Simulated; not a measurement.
## Molecular dynamics of Cs7S20, charge -1

input.yaml

```yaml
accuracy: low
crystal:
  lattice:
    - [6.950632, 0.0, 0.0]
    - [0.0, 7.343049, 0.0]
    - [0.0, 0.0, 18.757488]
  atoms:
    - { symbol: Cs, position: [0.1131899, 0.5776763, 0.0173819] }
    - { symbol: Cs, position: [0.6131899, 0.9223237, 0.9826181] }
    - { symbol: Cs, position: [0.8868101, 0.0776763, 0.4826181] }
    - { symbol: Cs, position: [0.3868101, 0.4223237, 0.5173819] }
    - { symbol: Cs, position: [0.075402, 0.7432831, 0.6633715] }
    - { symbol: Cs, position: [0.424598, 0.2567169, 0.1633715] }
    - { symbol: Cs, position: [0.924598, 0.2432831, 0.8366285] }
    - { symbol: S, position: [0.0894844, 0.0755447, 0.0272554] }
    - { symbol: S, position: [0.5894844, 0.4244553, 0.9727446] }
    - { symbol: S, position: [0.9105156, 0.5755447, 0.4727446] }
    - { symbol: S, position: [0.4105156, 0.9244553, 0.5272554] }
    - { symbol: S, position: [0.4658397, 0.7636288, 0.1540209] }
    - { symbol: S, position: [0.9658397, 0.7363711, 0.845979] }
    - { symbol: S, position: [0.5341603, 0.2636289, 0.345979] }
    - { symbol: S, position: [0.0341603, 0.2363711, 0.654021] }
    - { symbol: S, position: [0.930846, 0.1201876, 0.1183113] }
    - { symbol: S, position: [0.430846, 0.3798124, 0.8816887] }
    - { symbol: S, position: [0.069154, 0.6201876, 0.3816887] }
    - { symbol: S, position: [0.569154, 0.8798124, 0.6183113] }
    - { symbol: S, position: [0.9334355, 0.8961292, 0.1877828] }
    - { symbol: S, position: [0.4334355, 0.6038708, 0.8122172] }
    - { symbol: S, position: [0.0665645, 0.3961292, 0.3122172] }
    - { symbol: S, position: [0.5665645, 0.1038708, 0.6877828] }
    - { symbol: S, position: [0.7512477, 0.6898564, 0.1490245] }
    - { symbol: S, position: [0.2512477, 0.8101436, 0.8509755] }
    - { symbol: S, position: [0.2487523, 0.1898564, 0.3509755] }
    - { symbol: S, position: [0.7487523, 0.3101436, 0.6490245] }
total_charge: -1
basis:
  ecutwfc: 420.0
kpoints:
  mp_grid: { grid: [2, 2, 1] }
hamiltonian:
  xc: lda
scf:
  occupations: { method: fermi_dirac, width: 0.05 }
  lower_state_search: "off"
md:
  timestep: 2
  n_steps: 130
  ensemble: nvt_nose_hoover
  temperature: 1500.0
  initial_velocities: maxwell_boltzmann
  seed: 609571
  nose_hoover: { tau: 100.0, chain_length: 1 }
```

Launched with:

```bash
$ dft run input.yaml --threads 2 --pin off --max-ram 5120MiB --backend cpu --events-out ev --progress --plain --runs-dir out
```

It starts from an unrelaxed structure (largest force component 0.63 eV/Å).

Output, in part (step lines):

```
md step     0: t =     0.00 fs  T =  1500.0 K  F+E_penalty+E_count = -55935.41337339 eV  E_kin = 5.041140 eV  conserved = -55930.37223343 eV  (11 SCF iters)
md step     1: t =     2.00 fs  T =  1482.3 K  F+E_penalty+E_count = -55935.35325216 eV  E_kin = 4.981628 eV  conserved = -55930.37163030 eV  (8 SCF iters)
md step     2: t =     4.00 fs  T =  1453.7 K  F+E_penalty+E_count = -55935.25657680 eV  E_kin = 4.885687 eV  conserved = -55930.37095183 eV  (8 SCF iters)
md step     3: t =     6.00 fs  T =  1417.3 K  F+E_penalty+E_count = -55935.13312811 eV  E_kin = 4.763103 eV  conserved = -55930.37026210 eV  (8 SCF iters)
md step     4: t =     8.00 fs  T =  1375.9 K  F+E_penalty+E_count = -55934.99307236 eV  E_kin = 4.624082 eV  conserved = -55930.36960711 eV  (10 SCF iters)
md step     5: t =    10.00 fs  T =  1332.6 K  F+E_penalty+E_count = -55934.84618611 eV  E_kin = 4.478446 eV  conserved = -55930.36902619 eV  (5 SCF iters)
md step     6: t =    12.00 fs  T =  1289.9 K  F+E_penalty+E_count = -55934.70122659 eV  E_kin = 4.335006 eV  conserved = -55930.36854725 eV  (6 SCF iters)
md step     7: t =    14.00 fs  T =  1250.0 K  F+E_penalty+E_count = -55934.56548273 eV  E_kin = 4.201110 eV  conserved = -55930.36818408 eV  (4 SCF iters)
[... lines left out ...]
md step   130: t =   260.00 fs  T =  1974.9 K  F+E_penalty+E_count = -55930.80510571 eV  E_kin = 6.637019 eV  conserved = -55930.36589963 eV  (9 SCF iters)
```

The steps, from the saved trajectory:

```tsv
time (fs)	T (K)	potential energy less start (eV)	conserved less start (meV/atom)
0	1500	0.000	0.00
8	1376	0.420	0.10
16	1215	0.969	0.16
24	1131	1.262	0.15
32	1111	1.355	0.11
40	1081	1.493	0.10
48	1032	1.706	0.12
56	1008	1.847	0.14
64	1047	1.792	0.13
72	1123	1.627	0.05
80	1098	1.818	0.05
88	997	2.277	0.20
96	1040	2.254	0.13
104	1145	2.048	0.06
112	1166	2.149	0.13
120	1181	2.282	0.15
128	1222	2.342	0.11
136	1219	2.563	0.12
144	1181	2.910	0.18
152	1214	3.025	0.19
160	1353	2.809	0.15
168	1512	2.563	0.09
176	1557	2.725	0.00
184	1400	3.557	0.31
192	1492	3.530	0.10
200	1624	3.407	0.12
208	1633	3.708	0.23
216	1650	3.971	0.23
224	1695	4.142	0.24
232	1782	4.171	0.23
240	1880	4.167	0.17
248	1901	4.417	0.22
256	1924	4.637	0.28
```

The run went to its last step. The conserved energy stayed within 0.37 meV per atom of its start (net change 0.23 meV per atom), so the integration is sound. A run of 0.26 ps of so small a system gives no equilibrium averages. Limits of this set-up: no spin, though dangling bonds at a vacancy may carry it, a small cell, in which the defect meets its images, a typed lattice constant that wasn't relaxed here, low accuracy level, charged cell in a uniform background, uncorrected.

Mean squared displacements from the first frame to the last, about the centre of mass: Cs 1.71 Å², S 2.81 Å².

Last frame:

```xyz
27
Lattice="6.9506 0.0000 0.0000 0.0000 7.3430 0.0000 0.0000 0.0000 18.7575" Properties=species:S:1:pos:R:3
Cs 1.701 3.071 0.175
Cs 5.428 7.097 18.367
Cs 4.821 0.630 8.021
Cs 1.677 2.123 9.697
Cs 0.395 6.040 12.192
Cs 3.258 2.252 3.799
Cs 7.605 2.350 14.959
S 0.056 0.527 2.935
S 4.505 2.760 17.898
S 6.499 4.373 9.588
S 3.203 5.285 10.062
S 2.448 5.839 1.602
S 7.721 5.361 16.560
S 2.996 3.645 6.828
S -0.946 2.034 12.029
S 5.311 0.005 4.012
S 3.999 3.351 15.961
S 0.823 5.622 8.429
S 3.815 4.959 12.041
S 5.045 5.279 4.010
S 4.404 5.205 15.380
S 0.051 5.291 6.532
S 3.571 -0.837 13.128
S 4.037 4.807 2.057
S 2.430 6.389 16.107
S 1.046 3.361 6.236
S 4.011 1.220 12.416
```

Time of the run: 16 min on 2 threads of AMD EPYC 7B13 (Zen 3) (shared host), peak memory 2 GiB.
